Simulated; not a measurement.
# SiO2: a point defect seen from the nuclei (Ta on a Si site), part 2 of 2

How do the nuclei near a point defect see it? The defect is Ta on a Si site in SiO2 (cell charge +1), first unrelaxed. The cell is a supercell built from a computed entry of the Materials Project. Planned: a single point, then a relaxation.

DFT, PBE, plane-wave PAW, default files, scalar-relativistic. Earlier steps stand in the parts before.

### Step 3. Ions relaxed

input.yaml reads:

```yaml
crystal:
  lattice:
    - [7.08175196, 0.0, 0.0]
    - [0.0, 7.08175196, 0.0]
    - [0.0, 0.0, 7.08175196]
  atoms:
    - { symbol: Si, position: [0.97797639, 0.52202361, 0.47797639] }
    - { symbol: Si, position: [0.52202361, 0.47797639, 0.97797639] }
    - { symbol: Si, position: [0.47797639, 0.97797639, 0.52202361] }
    - { symbol: Si, position: [0.02202361, 0.02202361, 0.02202361] }
    - { symbol: Ta, position: [0.71675728, 0.78324272, 0.21675728] }
    - { symbol: Si, position: [0.78324272, 0.21675728, 0.71675728] }
    - { symbol: Si, position: [0.21675728, 0.71675728, 0.78324272] }
    - { symbol: Si, position: [0.28324272, 0.28324272, 0.28324272] }
    - { symbol: O, position: [0.86084092, 0.33645755, 0.53935925] }
    - { symbol: O, position: [0.36084092, 0.16354245, 0.46064075] }
    - { symbol: O, position: [0.13915908, 0.83645755, 0.96064075] }
    - { symbol: O, position: [0.16354245, 0.46064075, 0.36084092] }
    - { symbol: O, position: [0.96064075, 0.13915908, 0.83645755] }
    - { symbol: O, position: [0.46064075, 0.36084092, 0.16354245] }
    - { symbol: O, position: [0.33645755, 0.53935925, 0.86084092] }
    - { symbol: O, position: [0.53935925, 0.86084092, 0.33645755] }
    - { symbol: O, position: [0.15244277, 0.15244277, 0.15244277] }
    - { symbol: O, position: [0.34755723, 0.84755723, 0.65244277] }
    - { symbol: O, position: [0.65244277, 0.34755723, 0.84755723] }
    - { symbol: O, position: [0.84755723, 0.65244277, 0.34755723] }
    - { symbol: O, position: [0.63915908, 0.66354245, 0.03935925] }
    - { symbol: O, position: [0.03935925, 0.63915908, 0.66354245] }
    - { symbol: O, position: [0.66354245, 0.03935925, 0.63915908] }
    - { symbol: O, position: [0.83645755, 0.96064075, 0.13915908] }
total_charge: 1
kpoints:
  mp_grid: { grid: [3, 3, 3] }
scf:
  occupations: { method: fermi_dirac, width: 0.01 }
hamiltonian:
  xc: pbe
  pseudopotentials: { kind: paw }
output:
  forces: true
  stress: true
  populations: true
  efg:
    quadrupole_moments_barn: { Ta: 3.17, O: -0.02558 }
    contact_densities: true
relax:
  f_tol: 0.03
  max_steps: 40
```

Started as:

```
$ dft run input.yaml --threads 1 --pin off --max-ram 2560MiB --backend cpu --events-out ev --progress --plain --runs-dir out
```

The program printed:

```text
[... 1 line left out ...]
Warning: RAYON_NUM_THREADS=1 ignored (pool sized by the plan → 1); use --threads N
Ta: output.efg is read without spin–orbit coupling, which moves field gradients at and beside such atoms by some per cent and up to a factor of two; PAW files take it under magnetization.noncollinear and magnetization.spin_orbit
Engine: dft, x86_64-unknown-linux-gnu
Pseudopotentials: kind: paw
Pseudopotential: Si, paw, valence charge 4, recommended cutoff 420 eV (normal), Si.paw
Pseudopotential: Ta, paw, valence charge 13, recommended cutoff 420 eV (normal), Ta.paw
Pseudopotential: O, paw, valence charge 6, recommended cutoff 420 eV (normal), O.paw
Functional definition: PBE
  parameter kappa = 0.804
  parameter beta = 0.06672455060314922
  exchange = pbe_x(kappa = kappa, mu = beta*pi^2/3)
  correlation = pbe_c(beta = beta)
Crystal: 24 atoms, lattice volume = 355.158 Å³
Basis set: ecut = 420 eV, 6979 PW (Γ), exchange–correlation on 96×96×96 points (8 copies of the dense FFT grid, shifted against one another)
Bands: 92, of which v1, the nominal top of the filled ones, is band 68 counted from 1 (67 counted from 0)
Symmetry: 3 space group operations
Space group: R3 (ITA 146), of the structure as read, at distance tolerance 7.1e-5 Å
k-points: 6 of 27 (time reversal used)
Non-local potential: Si, projectors of the file, l = 0: 2, l = 1: 2, l = 2: 2
Non-local potential: Ta, projectors of the file, l = 0: 3, l = 1: 2, l = 2: 2, l = 3: 1
Non-local potential: O, projectors of the file, l = 0: 2, l = 1: 2, l = 2: 1
PAW form: soft (Blöchl's): semilocal exchange-correlation on the pseudo side does not see the compensation charge
PAW one-centre angular grid: Si, 110 points (default); XC on 64 Gauss nodes
PAW one-centre angular grid: Ta, 590 points (default); XC on 64 Gauss nodes
PAW one-centre angular grid: O, 110 points (default); XC on 64 Gauss nodes
Initial density: superposition of atomic densities (neutral atoms scaled as one to the charged cell's electrons: chi_scale 0, normalization atom), corrected by the library's trained network
Initial wavefunctions: pseudopotential atomic-orbital guess
Functional: x = pbe(κ = 0.804, μ = 0.2195149727645171), c = pbe(β = 0.06672455060314922)
SCF iter   1: F=—  HF=-23485.912615 eV  |F-HF|=—  |Δ(HF+E_count)|=         —  Δρ=1.70e-2  dr2=8.39e-1  ethr=1.77e-3  ⟨swp⟩=7.2  Hψ=2854  notcnv=0  defer=50
preconditioner: auto → Resta (q_TF=auto, 2.325 Å⁻¹)  ε∞=2.8  [insulator: Δε(μ)=5.785 eV  Ē_g=16.443 eV  σ=0.010 eV  W_gap=1.00  n_scr=80 (ndim 8)  ℏωp=22.3 eV  f_vac=0.243  D(μ)=0.00/eV (n_scr^D=0)  ε∞_Penn≈2.8]
SCF iter   2: F=—  HF=-23485.664041 eV  |F-HF|=—  |Δ(HF+E_count)|=   2.49e-1  Δρ=3.51e-3  dr2=5.02e-2  ethr=6.17e-4  ⟨swp⟩=2.3  Hψ=987  notcnv=0  defer=100
SCF iter   3: F=—  HF=-23485.661961 eV  |F-HF|=—  |Δ(HF+E_count)|=   2.08e-3  Δρ=1.67e-3  dr2=1.79e-2  ethr=3.69e-5  ⟨swp⟩=3.0  Hψ=930  notcnv=0  defer=100
SCF iter   4: F=—  HF=-23485.664248 eV  |F-HF|=—  |Δ(HF+E_count)|=   2.29e-3  Δρ=5.02e-4  dr2=1.13e-3  ethr=1.31e-5  ⟨swp⟩=3.0  Hψ=959  notcnv=0  defer=100
SCF iter   5: F=—  HF=-23485.664572 eV  |F-HF|=—  |Δ(HF+E_count)|=   3.24e-4  Δρ=2.87e-4  dr2=2.47e-4  ethr=8.29e-7  ⟨swp⟩=2.0  Hψ=893  notcnv=0  defer=100
SCF iter   6: F=—  HF=-23485.664610 eV  |F-HF|=—  |Δ(HF+E_count)|=   3.81e-5  Δρ=8.20e-5  dr2=2.47e-5  ethr=1.81e-7  ⟨swp⟩=2.0  Hψ=857  notcnv=0  defer=100
SCF iter   7: F=-23485.664618 eV  HF=-23485.664618 eV  |F-HF|=1.81e-7  |Δ(HF+E_count)|=   7.85e-6  Δρ=1.87e-5  dr2=1.42e-6  ethr=1.65e-8  ⟨swp⟩=4.0  Hψ=1655  notcnv=0
SCF 1 converged in 7 iterations: F = -23485.664618 eV  dr2 = 1.42e-6
relax step   1: F+E_penalty+E_count = -23485.66461793 eV  Δ(F+E_penalty+E_count) = +0.000e0 eV  max|allowed force component| = 1.249e1 eV/Å  Δτ_max = 0.0000 Å  (7 SCF iters, dr2 threshold 2.25e-5 eV, accepted)
[... 12 lines left out ...]
relax step   2: F+E_penalty+E_count = -23492.03394316 eV  Δ(F+E_penalty+E_count) = -6.369e0 eV  max|allowed force component| = 1.961e0 eV/Å  Δτ_max = 0.1956 Å  (7 SCF iters, dr2 threshold 1.00e-4 eV, accepted)
[... 22 lines left out ...]
relax step   4: F+E_penalty+E_count = -23492.83649064 eV  Δ(F+E_penalty+E_count) = -2.766e-1 eV  max|allowed force component| = 5.092e-1 eV/Å  Δτ_max = 0.1674 Å  (7 SCF iters, dr2 threshold 1.00e-4 eV, accepted)
[... 17 lines left out ...]
relax step   6: F+E_penalty+E_count = -23492.85734083 eV  Δ(F+E_penalty+E_count) = -9.412e-4 eV  max|allowed force component| = 2.537e-2 eV/Å  Δτ_max = 0.0156 Å  (7 SCF iters, accepted)
NSCF: frozen V_eff on 6 k-points
[... 1 line left out ...]
SCF converged after 7 iterations
Free energy (F): -23492.857341 eV
Harris-Foulkes:  -23492.857341 eV  (|F-HF|=1.85e-8)
Internal energy: -23492.857341 eV  (E = F + TS)
E sigma→0 (E₀):  -23492.857341 eV
Fermi energy:    4.216953 eV
--- Per-component energies (eV) ---
[... 15 lines left out ...]
--- Forces (eV/Å), atoms counted from 1 ---
  atom   1  Si     0.00603353    -0.00603353     0.00603353
  atom   2  Si     0.00261542     0.00059266    -0.02419021
  atom   3  Si    -0.02419021    -0.00261542    -0.00059266
  atom   4  Si    -0.00059266     0.02419021     0.00261542
  atom   5  Ta     0.02536827    -0.02536827     0.02536827
  atom   6  Si     0.00271367     0.01068126     0.01458946
  atom   7  Si     0.01458946    -0.00271367    -0.01068126
  atom   8  Si    -0.01068126    -0.01458946     0.00271367
  atom   9  O     -0.00903838    -0.00666697    -0.00325824
  atom  10  O      0.00569209    -0.00245403    -0.00137223
  atom  11  O     -0.00851064    -0.00613339     0.00291717
  atom  12  O      0.00666697     0.00325824    -0.00903838
  atom  13  O     -0.00137223    -0.00569209     0.00245403
  atom  14  O      0.00291717     0.00851064     0.00613339
  atom  15  O      0.00245403     0.00137223     0.00569209
  atom  16  O     -0.00433298     0.00761712    -0.00215140
  atom  17  O     -0.00094372    -0.00223435     0.00059339
  atom  18  O      0.00223435    -0.00059339    -0.00094372
  atom  19  O      0.00059339     0.00094372     0.00223435
  atom  20  O     -0.00536164     0.00536164    -0.00536164
  atom  21  O     -0.00761712     0.00215140    -0.00433298
  atom  22  O     -0.00325824     0.00903838     0.00666697
  atom  23  O      0.00613339    -0.00291717    -0.00851064
  atom  24  O     -0.00215140     0.00433298    -0.00761712
  max |Σ_I F_I| component: 3.87e-5 eV/Å
--- Stress (GPa, compression-positive) ---
        2.758213      -0.393233       0.393238
       -0.393238       2.758213      -0.393233
        0.393233      -0.393238       2.758213
  P = ⅓ Tr σ = 2.7582 GPa (27.582 kbar)
--- PAW observables at the nuclei: V_zz in 10²¹ V/m², potentials from the cell's mean, atoms counted from 1 ---
  atom   1  Si V_zz =    +1.940882   η = 0.0000   by run symmetry: allowed
            electrostatic potential = -1354.270966 V   contact ρ = 12801.333939 e/Å³
  atom   2  Si V_zz =    +2.118956   η = 0.5465   by run symmetry: allowed
            electrostatic potential = -1354.081632 V   contact ρ = 12801.270034 e/Å³
  atom   3  Si V_zz =    +2.118956   η = 0.5465   by run symmetry: allowed
            electrostatic potential = -1354.081632 V   contact ρ = 12801.270034 e/Å³
  atom   4  Si V_zz =    +2.118956   η = 0.5465   by run symmetry: allowed
            electrostatic potential = -1354.081632 V   contact ρ = 12801.270034 e/Å³
  atom   5  Ta V_zz =    +3.949516   η = 0.0000   by run symmetry: allowed   C_q = +302.7314 MHz
            electrostatic potential = -14479.556010 V   contact ρ = 8154566.902697 e/Å³
  atom   6  Si V_zz =    +0.971071   η = 0.7539   by run symmetry: allowed
            electrostatic potential = -1354.166353 V   contact ρ = 12801.011847 e/Å³
  atom   7  Si V_zz =    +0.971071   η = 0.7539   by run symmetry: allowed
            electrostatic potential = -1354.166353 V   contact ρ = 12801.011847 e/Å³
  atom   8  Si V_zz =    +0.971071   η = 0.7539   by run symmetry: allowed
            electrostatic potential = -1354.166353 V   contact ρ = 12801.011847 e/Å³
  atom   9  O  V_zz =    +9.231368   η = 0.2443   by run symmetry: allowed   C_q = -5.7098 MHz
            electrostatic potential = -618.736142 V   contact ρ = 2153.846318 e/Å³
  atom  10  O  V_zz =    +9.512820   η = 0.1513   by run symmetry: allowed   C_q = -5.8839 MHz
            electrostatic potential = -618.678801 V   contact ρ = 2153.808047 e/Å³
  atom  11  O  V_zz =    +9.073193   η = 0.3020   by run symmetry: allowed   C_q = -5.6120 MHz
            electrostatic potential = -618.608147 V   contact ρ = 2154.167989 e/Å³
  atom  12  O  V_zz =    +9.231368   η = 0.2443   by run symmetry: allowed   C_q = -5.7098 MHz
            electrostatic potential = -618.736142 V   contact ρ = 2153.846318 e/Å³
  atom  13  O  V_zz =    +9.512820   η = 0.1513   by run symmetry: allowed   C_q = -5.8839 MHz
            electrostatic potential = -618.678801 V   contact ρ = 2153.808047 e/Å³
  atom  14  O  V_zz =    +9.073193   η = 0.3020   by run symmetry: allowed   C_q = -5.6120 MHz
            electrostatic potential = -618.608147 V   contact ρ = 2154.167989 e/Å³
  atom  15  O  V_zz =    +9.512820   η = 0.1513   by run symmetry: allowed   C_q = -5.8839 MHz
            electrostatic potential = -618.678801 V   contact ρ = 2153.808047 e/Å³
  atom  16  O  V_zz =    +5.397906   η = 0.1758   by run symmetry: allowed   C_q = -3.3387 MHz
            electrostatic potential = -618.101899 V   contact ρ = 2156.296965 e/Å³
  atom  17  O  V_zz =   +10.505854   η = 0.0489   by run symmetry: allowed   C_q = -6.4981 MHz
            electrostatic potential = -618.564075 V   contact ρ = 2152.856365 e/Å³
  atom  18  O  V_zz =   +10.505854   η = 0.0489   by run symmetry: allowed   C_q = -6.4981 MHz
            electrostatic potential = -618.564075 V   contact ρ = 2152.856365 e/Å³
  atom  19  O  V_zz =   +10.505854   η = 0.0489   by run symmetry: allowed   C_q = -6.4981 MHz
            electrostatic potential = -618.564075 V   contact ρ = 2152.856365 e/Å³
  atom  20  O  V_zz =    +6.245138   η = 0.0000   by run symmetry: allowed   C_q = -3.8628 MHz
            electrostatic potential = -618.050280 V   contact ρ = 2155.240993 e/Å³
  atom  21  O  V_zz =    +5.397906   η = 0.1758   by run symmetry: allowed   C_q = -3.3387 MHz
            electrostatic potential = -618.101899 V   contact ρ = 2156.296965 e/Å³
  atom  22  O  V_zz =    +9.231368   η = 0.2443   by run symmetry: allowed   C_q = -5.7098 MHz
            electrostatic potential = -618.736142 V   contact ρ = 2153.846318 e/Å³
  atom  23  O  V_zz =    +9.073193   η = 0.3020   by run symmetry: allowed   C_q = -5.6120 MHz
            electrostatic potential = -618.608147 V   contact ρ = 2154.167989 e/Å³
  atom  24  O  V_zz =    +5.397906   η = 0.1758   by run symmetry: allowed   C_q = -3.3387 MHz
            electrostatic potential = -618.101899 V   contact ρ = 2156.296965 e/Å³
--- Band table (eV; the first three rows and the last of 6) ---
[... 4 lines left out ...]
--- Relaxed structure (6 steps of the walk, 6 accepted, 0 SCFs on fresh bases) ---
  F+E_penalty+E_count = -23492.85734083 eV   max|allowed force component| = 2.537e-2 eV/Å
  atoms:
    - { symbol: Si, position: [0.9881040519089153, 0.5118959480910847, 0.4881040519089152] }
    - { symbol: Si, position: [0.51971492646561, 0.46262027227335517, 0.9616311351834431] }
    - { symbol: Si, position: [0.46163113518344295, 0.9802850735343902, 0.5373797277266448] }
    - { symbol: Si, position: [0.037379727726644746, 0.03836886481655702, 0.019714926465609964] }
    - { symbol: Ta, position: [0.7060417056930851, 0.7939582943069149, 0.20604170569308516] }
    - { symbol: Si, position: [0.7858531963894461, 0.1999193813312055, 0.7052836469637564] }
    - { symbol: Si, position: [0.2052836469637564, 0.714146803610554, 0.8000806186687947] }
    - { symbol: Si, position: [0.3000806186687945, 0.29471635303624366, 0.2858531963894461] }
    - { symbol: O, position: [0.8629616621397462, 0.3262004799630747, 0.5305989997262692] }
    - { symbol: O, position: [0.3635281087827271, 0.17581696079593687, 0.4718530667498694] }
    - { symbol: O, position: [0.12016797597741043, 0.8260931892448888, 0.983472657001731] }
    - { symbol: O, position: [0.1737995200369253, 0.4694010002737307, 0.36296166213974623] }
    - { symbol: O, position: [0.9718530667498693, 0.13647189121727288, 0.8241830392040632] }
    - { symbol: O, position: [0.4834726570017312, 0.37983202402258964, 0.17390681075511102] }
    - { symbol: O, position: [0.3241830392040632, 0.5281469332501306, 0.8635281087827272] }
    - { symbol: O, position: [0.4894043580309314, 0.8523754111417415, 0.34221653477539726] }
    - { symbol: O, position: [0.1855053733106517, 0.16376766443119678, 0.13641275366058983] }
    - { symbol: O, position: [0.3362323355688033, 0.8635872463394102, 0.6855053733106515] }
    - { symbol: O, position: [0.6364127536605898, 0.31449462668934836, 0.8362323355688035] }
    - { symbol: O, position: [0.8540432064218201, 0.6459567935781799, 0.35404320642181997] }
    - { symbol: O, position: [0.6476245888582585, 0.657783465224603, -0.010595641969068537] }
    - { symbol: O, position: [0.03059899972626928, 0.6370383378602538, 0.6737995200369253] }
    - { symbol: O, position: [0.6739068107551112, 0.016527342998268895, 0.6201679759774105] }
    - { symbol: O, position: [0.842216534775397, 1.0105956419690685, 0.14762458885825858] }
--- Löwdin populations: 24 sites ---
  site symbol       q [e]
[... 24 lines left out ...]
  spilling = 0.012002 (of n_electrons = 136.000000)
```

It took 77 s on 1 thread of Intel Xeon Platinum 8488C (Sapphire Rapids), shared host; peak memory 0.72 GiB.

The steps of the relaxation:

| step | energy change (eV) | largest force component (eV/Å) |
| --- | --- | --- |
| 1 | 0.0000 | 12.491 |
| 2 | -6.3693 | 1.961 |
| 3 | -6.8952 | 1.311 |
| 4 | -7.1719 | 0.509 |
| 5 | -7.1918 | 0.077 |
| 6 | -7.1927 | 0.025 |

Atom 16 and its like (O) moved farthest, 0.361 Å; the mean move was 0.186 Å.

The run ends with gap on the mesh 5.16 eV, largest force 0.044 eV/Å, pressure 2.8 GPa.

What changed since step 2 (V_zz in 10²¹ V/m²):

| site | atoms | V_zz, PBE | V_zz, PBE relaxed | η, PBE | η, PBE relaxed |
| --- | --- | --- | --- | --- | --- |
| Ta | 5 | -4.19 | 3.95 | 0.00 | 0.00 |
| O20 | 20 | 4.31 | 6.25 | 0.00 | 0.00 |
| O16 | 16, 21, 24 | 4.65 | 5.40 | 0.12 | 0.18 |
| Si2 | 2, 3, 4 | 0.89 | 2.12 | 0.28 | 0.55 |
| Si1 | 1 | -0.13 | 1.94 | 0.00 | 0.00 |
| O11 | 11, 14, 23 | 9.30 | 9.07 | 0.11 | 0.30 |
| O9 | 9, 12, 22 | 9.39 | 9.23 | 0.16 | 0.24 |
| O17 | 17, 18, 19 | 10.24 | 10.51 | 0.01 | 0.05 |
| O10 | 10, 13, 15 | 9.17 | 9.51 | 0.24 | 0.15 |
| Si6 | 6, 7, 8 | 0.48 | 0.97 | 0.58 | 0.75 |

Like atoms gathered into sites:

| site | atoms | distance from the defect (Å) | V_zz (10²¹ V/m²) | η | C_Q (MHz) |
| --- | --- | --- | --- | --- | --- |
| Ta | 5 | 0.00 | 3.95 | 0.00 | 303 (¹⁸¹Ta) |
| O20 | 20 | 1.82 | 6.25 | 0.00 | -3.86 (¹⁷O) |
| O16 | 16, 21, 24 | 1.86 | 5.40 | 0.18 | -3.34 (¹⁷O) |
| Si2 | 2, 3, 4 | 3.20 | 2.12 | 0.55 | – |
| O11 | 11, 14, 23 | 3.34 | 9.07 | 0.30 | -5.61 (¹⁷O) |
| Si1 | 1 | 3.46 | 1.94 | 0.00 | – |
| O10 | 10, 13, 15 | 4.09 | 9.51 | 0.15 | -5.88 (¹⁷O) |
| O9 | 9, 12, 22 | 4.18 | 9.23 | 0.24 | -5.71 (¹⁷O) |
| O17 | 17, 18, 19 | 4.32 | 10.51 | 0.05 | -6.50 (¹⁷O) |
| Si6 | 6, 7, 8 | 4.59 | 0.97 | 0.75 | – |

Direction of the V_zz axis (Cartesian unit vector):

| site | atom | x | y | z |
| --- | --- | --- | --- | --- |
| Si1 | 1 | 0.58 | -0.58 | 0.58 |
| Si2 | 2 | 0.63 | 0.74 | 0.22 |
| Ta | 5 | -0.58 | 0.58 | -0.58 |
| Si6 | 6 | -0.41 | 0.79 | 0.46 |
| O9 | 9 | 0.50 | 0.71 | -0.49 |
| O10 | 10 | -0.34 | 0.71 | -0.62 |
| O11 | 11 | -0.39 | 0.77 | 0.50 |
| O16 | 16 | -0.34 | 0.46 | 0.82 |
| O17 | 17 | 0.57 | 0.56 | 0.60 |
| O20 | 20 | -0.58 | 0.58 | -0.58 |

The sizes of the gradients above 0.15 moved by 11 % in the median, over a factor of two at the site that moves most (small gradients counted from 0.15; Si1, -0.13 to 1.94), with a change of sign at Ta, Si1.

### Step 4. Simulated spectra, from step 3

¹⁷O (I = 5/2, Q = -25.58 mb) at 14.1 T, Larmor frequency 81.4 MHz. Second-order quadrupolar shifts of the central transition; chemical shifts are not computed, so all sites share one zero.

| site | count | C_Q (MHz) | η | ν_Q (MHz) | δ_QIS (ppm) |
| --- | --- | --- | --- | --- | --- |
| O20 | 1 | -3.86 | 0.00 | 0.579 | -13.5 |
| O16 | 3 | -3.34 | 0.18 | 0.501 | -10.2 |
| O11 | 3 | -5.61 | 0.30 | 0.842 | -29.4 |
| O10 | 3 | -5.88 | 0.15 | 0.883 | -31.6 |
| O9 | 3 | -5.71 | 0.24 | 0.856 | -30.1 |
| O17 | 3 | -6.50 | 0.05 | 0.975 | -38.3 |

¹⁷O central transition, static powder:

kHz, intensity and a bar:
```
    -11.5          2 
    -10.1         36 ##########
     -8.7         55 ################
     -7.3         62 ##################
     -5.9         64 ###################
     -4.5         55 ################
     -3.1         88 ##########################
     -1.7        100 ##############################
     -0.3         82 ########################
      1.1         85 #########################
      2.5         54 ################
      3.9         65 ###################
      5.3         38 ###########
      6.7          2
```

### Step 5. Summary of results

The summary covers parts 1 to 2.

```
                            quantity                                                                                                                                                           value
                      state (step 3)                                                                                             gap on the mesh 5.16 eV, largest force 0.044 eV/Å, pressure 2.8 GPa
    V_zz by site, step 3 (10²¹ V/m²)                                                                                 Ta 3.95, O20 6.25, O16 5.40, Si2 2.12, O11 9.07, Si1 1.94, O10 9.51, O9 9.23, …
         largest C_Q in size, step 3                                                                                                                                            303 MHz, ¹⁸¹Ta at Ta
step 3 (ions relaxed) against step 2  11 % in the median, over a factor of two at the site that moves most (small gradients counted from 0.15; Si1, -0.13 to 1.94), with a change of sign at Ta, Si1
```

In words: Site O17 (2 Si at 1.60–1.62 Å, angle 168°) carries the largest gradient. The runs allow no spin. The relaxation kept the symmetry R3, so a distorted place of lower energy may have been missed. Relaxing moved atoms by up to 0.36 Å and single gradients by over a factor of two in size at the worst site (11 % in the median) (gradients over 0.15 counted), so at some sites the starting positions were a poor guide. At 14.1 T the ¹⁷O line of the largest coupling listed spans about 6.8 kHz under magic-angle spinning and 17 kHz static, from the quadrupolar part alone (no shift anisotropy). The defect repeats with the cell of 24 atoms, so it feels its images: sites between two images don't show the values beside a lone defect, and zeros or small values of η there can come from the images' arrangement. The relaxation keeps the site symmetry 3 of the start, so the impurity can move only along its axis; a start off the site could end lower. A uniform background compensates the cell's charge. In separate tests V_zz from these PAW files lay typically within 2 to 3 % of all-electron values, with misses above 10 % on Ta. The gap, too, lacks spin–orbit coupling.

These are semilocal Kohn-Sham gaps, which aren't the measured quantity. Such gaps usually fall short of the measured ones.
